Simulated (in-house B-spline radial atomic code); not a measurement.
# Np⁷³⁺: excited configurations

Aim: the energies of several excited configurations of Np⁷³⁺ above a reference configuration, each from its own self-consistent run.

Method: Dirac-Hartree-Fock, average of configuration, Fermi nucleus, basis-set limit. Code: in-house B-spline radial atomic code version 1.

## 1. The atom as given

| Property | Result |
| --- | --- |
| element | neptunium (Z = 93) |
| charge | +73 |
| electrons | 20 |
| configuration | [Ar] 3d2 |
| Hamiltonian | Dirac-Coulomb |
| nucleus | Fermi, rms radius 5.744 fm |

The outer shells:

[Ar] 3d2
```
[Ar] core
3d [↑ ][↑ ][  ][  ][  ]
```

The boxes draw the filling by Hund's rule, which heavy ions in jj coupling don't follow; these runs average over all states of the configuration.

Settings of the run:

```ini
Z = 93
electrons = 20.0
configuration = [Ar] 3d2
hamiltonian = dirac
method = hf
spin_polarised = False
nucleus = fermi
rms_radius = 5.743554869145866
mass_number = 237
atomic_mass = 237.04817164
speed_of_light = 137.035999084
```

From the earlier run of the reference: total energy -22602.853888 hartree. Levels, eight at most:

| orbital | occupation | energy (eV) | <r> (bohr) |
| --- | --- | --- | --- |
| 2s1/2 | 2 | -28520.7 | 0.05519 |
| 2p1/2 | 2 | -27743.8 | 0.04465 |
| 2p3/2 | 4 | -23643.1 | 0.05472 |
| 3s1/2 | 2 | -11041.0 | 0.1378 |
| 3p1/2 | 2 | -10719.2 | 0.1288 |
| 3p3/2 | 4 | -9647.85 | 0.1444 |
| 3d3/2 | 0.8 | -9275.89 | 0.1230 |
| 3d5/2 | 1.2 | -9050.88 | 0.1276 |

## 2. Configuration [Ne] 3s2 3p5 3d2 6f1

Changes to the settings of step 1:

```diff
@@ -2,3 +2,3 @@
 electrons = 20.0
-configuration = [Ar] 3d2
+configuration = [Ne] 3s2 3p5 3d2 6f1
 hamiltonian = dirac
```

The program writes no log. Results of the run, from its result record (rounded, main fields):

```text
status: converged
scf [iteration, energy, orbital gradient]:
  - [1, -22245.6698905, 20.0]
  - [2, -22312.7295532, 0.745]
  - [3, -22312.8651077, 0.354]
  - [4, -22312.8956032, 0.168]
  - [5, -22312.9044309, 0.00867]
  - [6, -22312.9044545, 1.6e-05]
  - [7, -22312.9044545, 1.49e-07]
energy [hartree]: {"total": -22312.9044545, "kinetic": 28612.433135, "nuclear": -52894.1982149, "coulomb": 2205.30602069, "exact_exchange": -236.445395301}
breit [hartree]: {"gaunt": 36.42797, "retardation": -3.452186, "frequency_dependence": -0.9850336}
qed [hartree]: {"self_energy": 35.06715, "uehling": -8.942145, "wichmann_kroll": 0.4817797}
total_with_corrections [hartree]: -22254.2725262
orbitals [hartree, bohr; first row names the columns]:
  - ["name", "occ", "eps", "<r>"]
  - ["1s1/2", 2.0, -4624.6162, 0.013436]
  - ["2s1/2", 2.0, -1054.1025, 0.055148]
  - ["2p1/2", 2.0, -1025.7784, 0.044644]
  - ["2p3/2", 4.0, -874.79653, 0.054717]
  - ["3s1/2", 2.0, -409.44094, 0.13745]
  - ["3p1/2", 1.6667, -398.20261, 0.1283]
  - ["3p3/2", 3.3333, -358.58173, 0.14378]
  - ["3d3/2", 0.8, -345.18817, 0.12242]
  - ["3d5/2", 1.2, -336.85086, 0.12701]
  - ["6f5/2", 0.42857, -77.883672, 0.62984]
  - ["6f7/2", 0.57143, -77.503741, 0.63359]
sum_r [bohr^k]: {"-1": 568.9112, "1": 2.295645, "2": 0.6726188}
energy_minus_base [hartree]: 289.949434
energy_minus_base_with_corrections [hartree]: 289.280415
```

Run time: 0.63 s. Hardware: 1 thread, shared host.

energy_minus_base is the energy less that of the reference run.

## 3. [Ne] 3s2 3p5 3d2 5f1

Changes to the settings of step 2:

```diff
@@ -2,3 +2,3 @@
 electrons = 20.0
-configuration = [Ne] 3s2 3p5 3d2 6f1
+configuration = [Ne] 3s2 3p5 3d2 5f1
 hamiltonian = dirac
```

Main fields:

```text
status: converged
scf [iteration, energy, orbital gradient]:
  - [1, -22280.2077526, 20.0]
  - [2, -22347.1735215, 0.745]
  - [3, -22347.3102679, 0.354]
  - [4, -22347.3410099, 0.168]
  - [5, -22347.3499003, 0.00869]
  - [6, -22347.3499244, 1.57e-05]
  - [7, -22347.3499244, 1.35e-07]
energy [hartree]: {"total": -22347.3499244, "kinetic": 28647.2104373, "nuclear": -52980.5742507, "coulomb": 2222.63035294, "exact_exchange": -236.616463955}
breit [hartree]: {"gaunt": 36.43414, "retardation": -3.453774, "frequency_dependence": -0.9848183}
qed [hartree]: {"self_energy": 35.06632, "uehling": -8.941977, "wichmann_kroll": 0.4817708}
total_with_corrections [hartree]: -22288.713798
orbitals [hartree, bohr; first row names the columns]:
  - ["name", "occ", "eps", "<r>"]
  - ["1s1/2", 2.0, -4623.6839, 0.013436]
  - ["2s1/2", 2.0, -1053.167, 0.055148]
  - ["2p1/2", 2.0, -1024.8429, 0.044644]
  - ["2p3/2", 4.0, -873.86158, 0.054717]
  - ["3s1/2", 2.0, -408.57318, 0.13748]
  - ["3p1/2", 1.6667, -397.32618, 0.12832]
  - ["3p3/2", 3.3333, -357.72536, 0.14382]
  - ["3d3/2", 0.8, -344.30708, 0.12246]
  - ["3d5/2", 1.2, -335.97441, 0.12704]
  - ["5f5/2", 0.42857, -112.48453, 0.41051]
  - ["5f7/2", 0.57143, -111.83385, 0.41375]
sum_r [bohr^k]: {"-1": 569.84, "1": 2.076325, "2": 0.4126672}
energy_minus_base [hartree]: 255.503964
energy_minus_base_with_corrections [hartree]: 254.839143
```

It took 0.58 s on 1 thread, shared host.

## 4. Run with [Ne] 3s2 3p5 3d2 4s1

Changes to the settings of step 3:

```diff
@@ -2,3 +2,3 @@
 electrons = 20.0
-configuration = [Ne] 3s2 3p5 3d2 5f1
+configuration = [Ne] 3s2 3p5 3d2 4s1
 hamiltonian = dirac
```

Main fields:

```text
status: converged
scf [iteration, energy, orbital gradient]:
  - [1, -22379.5532219, 19.9]
  - [2, -22445.7899298, 0.743]
  - [3, -22445.9427174, 0.352]
  - [4, -22445.9768134, 0.167]
  - [5, -22445.9865749, 0.00917]
  - [6, -22445.9866051, 9.46e-06]
  - [7, -22445.9866051, 1.24e-07]
energy [hartree]: {"total": -22445.9866051, "kinetic": 28799.1504011, "nuclear": -53259.317942, "coulomb": 2251.97457163, "exact_exchange": -237.793635807}
breit [hartree]: {"gaunt": 36.65591, "retardation": -3.483968, "frequency_dependence": -0.9816395}
qed [hartree]: {"self_energy": 35.2849, "uehling": -8.997798, "wichmann_kroll": 0.4846013}
total_with_corrections [hartree]: -22386.9900025
orbitals [hartree, bohr; first row names the columns]:
  - ["name", "occ", "eps", "<r>"]
  - ["1s1/2", 2.0, -4621.5149, 0.013436]
  - ["2s1/2", 2.0, -1051.6008, 0.055155]
  - ["2p1/2", 2.0, -1023.0964, 0.044657]
  - ["2p3/2", 4.0, -872.21892, 0.054733]
  - ["3s1/2", 2.0, -407.49298, 0.13752]
  - ["3p1/2", 1.6667, -396.09705, 0.1284]
  - ["3p3/2", 3.3333, -356.55239, 0.14393]
  - ["3d3/2", 0.8, -343.03567, 0.12256]
  - ["3d5/2", 1.2, -334.723, 0.12715]
  - ["4s1/2", 1.0, -210.754, 0.26309]
sum_r [bohr^k]: {"-1": 572.8383, "1": 1.92796, "2": 0.297712}
energy_minus_base [hartree]: 156.867283
energy_minus_base_with_corrections [hartree]: 156.562939
```

Wall time 0.42 s (1 thread, shared host).

## 5. Run with [Ne] 3s2 3p5 3d2 4d1

Changes to the settings of step 4:

```diff
@@ -2,3 +2,3 @@
 electrons = 20.0
-configuration = [Ne] 3s2 3p5 3d2 4s1
+configuration = [Ne] 3s2 3p5 3d2 4d1
 hamiltonian = dirac
```

Main fields:

```text
status: converged
scf [iteration, energy, orbital gradient]:
  - [1, -22351.1920155, 19.9]
  - [2, -22418.0603897, 0.749]
  - [3, -22418.1985168, 0.356]
  - [4, -22418.2295522, 0.169]
  - [5, -22418.2385275, 0.00879]
  - [6, -22418.2385517, 2.03e-05]
  - [7, -22418.2385517, 2.16e-07]
energy [hartree]: {"total": -22418.2385517, "kinetic": 28721.9724412, "nuclear": -53155.1590218, "coulomb": 2252.13587054, "exact_exchange": -237.18784163}
breit [hartree]: {"gaunt": 36.55849, "retardation": -3.480524, "frequency_dependence": -0.9855029}
qed [hartree]: {"self_energy": 35.06641, "uehling": -8.940929, "wichmann_kroll": 0.4817153}
total_with_corrections [hartree]: -22359.5045418
orbitals [hartree, bohr; first row names the columns]:
  - ["name", "occ", "eps", "<r>"]
  - ["1s1/2", 2.0, -4621.7886, 0.013436]
  - ["2s1/2", 2.0, -1051.4556, 0.055159]
  - ["2p1/2", 2.0, -1023.0764, 0.044654]
  - ["2p3/2", 4.0, -872.1556, 0.054732]
  - ["3s1/2", 2.0, -407.31718, 0.13757]
  - ["3p1/2", 1.6667, -396.02846, 0.12842]
  - ["3p3/2", 3.3333, -356.49414, 0.14395]
  - ["3d3/2", 0.8, -342.99841, 0.12225]
  - ["3d5/2", 1.2, -334.68774, 0.12682]
  - ["4d3/2", 0.4, -184.93901, 0.25954]
  - ["4d5/2", 0.6, -181.71965, 0.26521]
sum_r [bohr^k]: {"-1": 571.7172, "1": 1.927381, "2": 0.2985111}
energy_minus_base [hartree]: 184.615336
energy_minus_base_with_corrections [hartree]: 184.048399
```

It took 0.47 s on 1 thread, shared host.

## 6. [Ne] 3s2 3p5 3d2 4p1

Changes to the settings of step 5:

```diff
@@ -2,3 +2,3 @@
 electrons = 20.0
-configuration = [Ne] 3s2 3p5 3d2 4d1
+configuration = [Ne] 3s2 3p5 3d2 4p1
 hamiltonian = dirac
```

Main fields:

```text
status: converged
scf [iteration, energy, orbital gradient]:
  - [1, -22365.0365179, 20.2]
  - [2, -22431.0675732, 0.797]
  - [3, -22431.2354238, 0.376]
  - [4, -22431.2726745, 0.178]
  - [5, -22431.283258, 0.0102]
  - [6, -22431.2832941, 2.02e-05]
  - [7, -22431.2832941, 3.22e-07]
energy [hartree]: {"total": -22431.2832941, "kinetic": 28754.1501311, "nuclear": -53199.0300592, "coulomb": 2251.09670766, "exact_exchange": -237.500073745}
breit [hartree]: {"gaunt": 36.7029, "retardation": -3.498642, "frequency_dependence": -0.9967902}
qed [hartree]: {"self_energy": 35.09835, "uehling": -8.944583, "wichmann_kroll": 0.4819677}
total_with_corrections [hartree]: -22372.4057115
orbitals [hartree, bohr; first row names the columns]:
  - ["name", "occ", "eps", "<r>"]
  - ["1s1/2", 2.0, -4621.5046, 0.013436]
  - ["2s1/2", 2.0, -1051.5522, 0.055163]
  - ["2p1/2", 2.0, -1023.1368, 0.044656]
  - ["2p3/2", 4.0, -872.26139, 0.054733]
  - ["3s1/2", 2.0, -407.44411, 0.13755]
  - ["3p1/2", 1.6667, -396.18449, 0.12838]
  - ["3p3/2", 3.3333, -356.63363, 0.1439]
  - ["3d3/2", 0.8, -343.10262, 0.12256]
  - ["3d5/2", 1.2, -334.78926, 0.12714]
  - ["4p1/2", 0.33333, -206.01966, 0.25595]
  - ["4p3/2", 0.66667, -191.06535, 0.27733]
sum_r [bohr^k]: {"-1": 572.189, "1": 1.935006, "2": 0.3026225}
energy_minus_base [hartree]: 171.570594
energy_minus_base_with_corrections [hartree]: 171.14723
```

It took 0.46 s on 1 thread, shared host.

## 7. All configurations in order

| net move | configuration | energy above the reference (eV) | with Breit, QED, recoil (eV) | largest <r> (bohr) |
| --- | --- | --- | --- | --- |
| 3p → 4s | [Ne] 3s2 3p5 3d2 4s1 | 4268.58 | 4260.29 | 0.263 |
| 3p → 4p | [Ne] 3s2 3p5 3d2 4p1 | 4668.67 | 4657.15 | 0.277 |
| 3p → 4d | [Ne] 3s2 3p5 3d2 4d1 | 5023.64 | 5008.21 | 0.265 |
| 3p → 5f | [Ne] 3s2 3p5 3d2 5f1 | 6952.62 | 6934.53 | 0.414 |
| 3p → 6f | [Ne] 3s2 3p5 3d2 6f1 | 7889.93 | 7871.72 | 0.634 |

Quantum defects of the promoted electron, δ = n − ζ/√(−2ε) with ζ = 74 and ε its orbital energy in hartree:

| promotion | δ |
| --- | --- |
| 3p → 4s | 0.396 |
| 3p → 4p | 0.263 |
| 3p → 4d | 0.132 |
| 3p → 5f | 0.058 |
| 3p → 6f | 0.063 |

**Reading.** The lowest of them is 3p → 4s at 4268.58 eV and the highest 3p → 6f at 7889.93 eV. Of those tabulated, the defect is largest for 4s (0.40) and least for 5f (0.06). Two partly filled shells share a symmetry and can mix in the average, which may lower the energy, for: 3p → 4p; 3p → 4d. These are averages over configurations, without correlation, not spectroscopic levels.
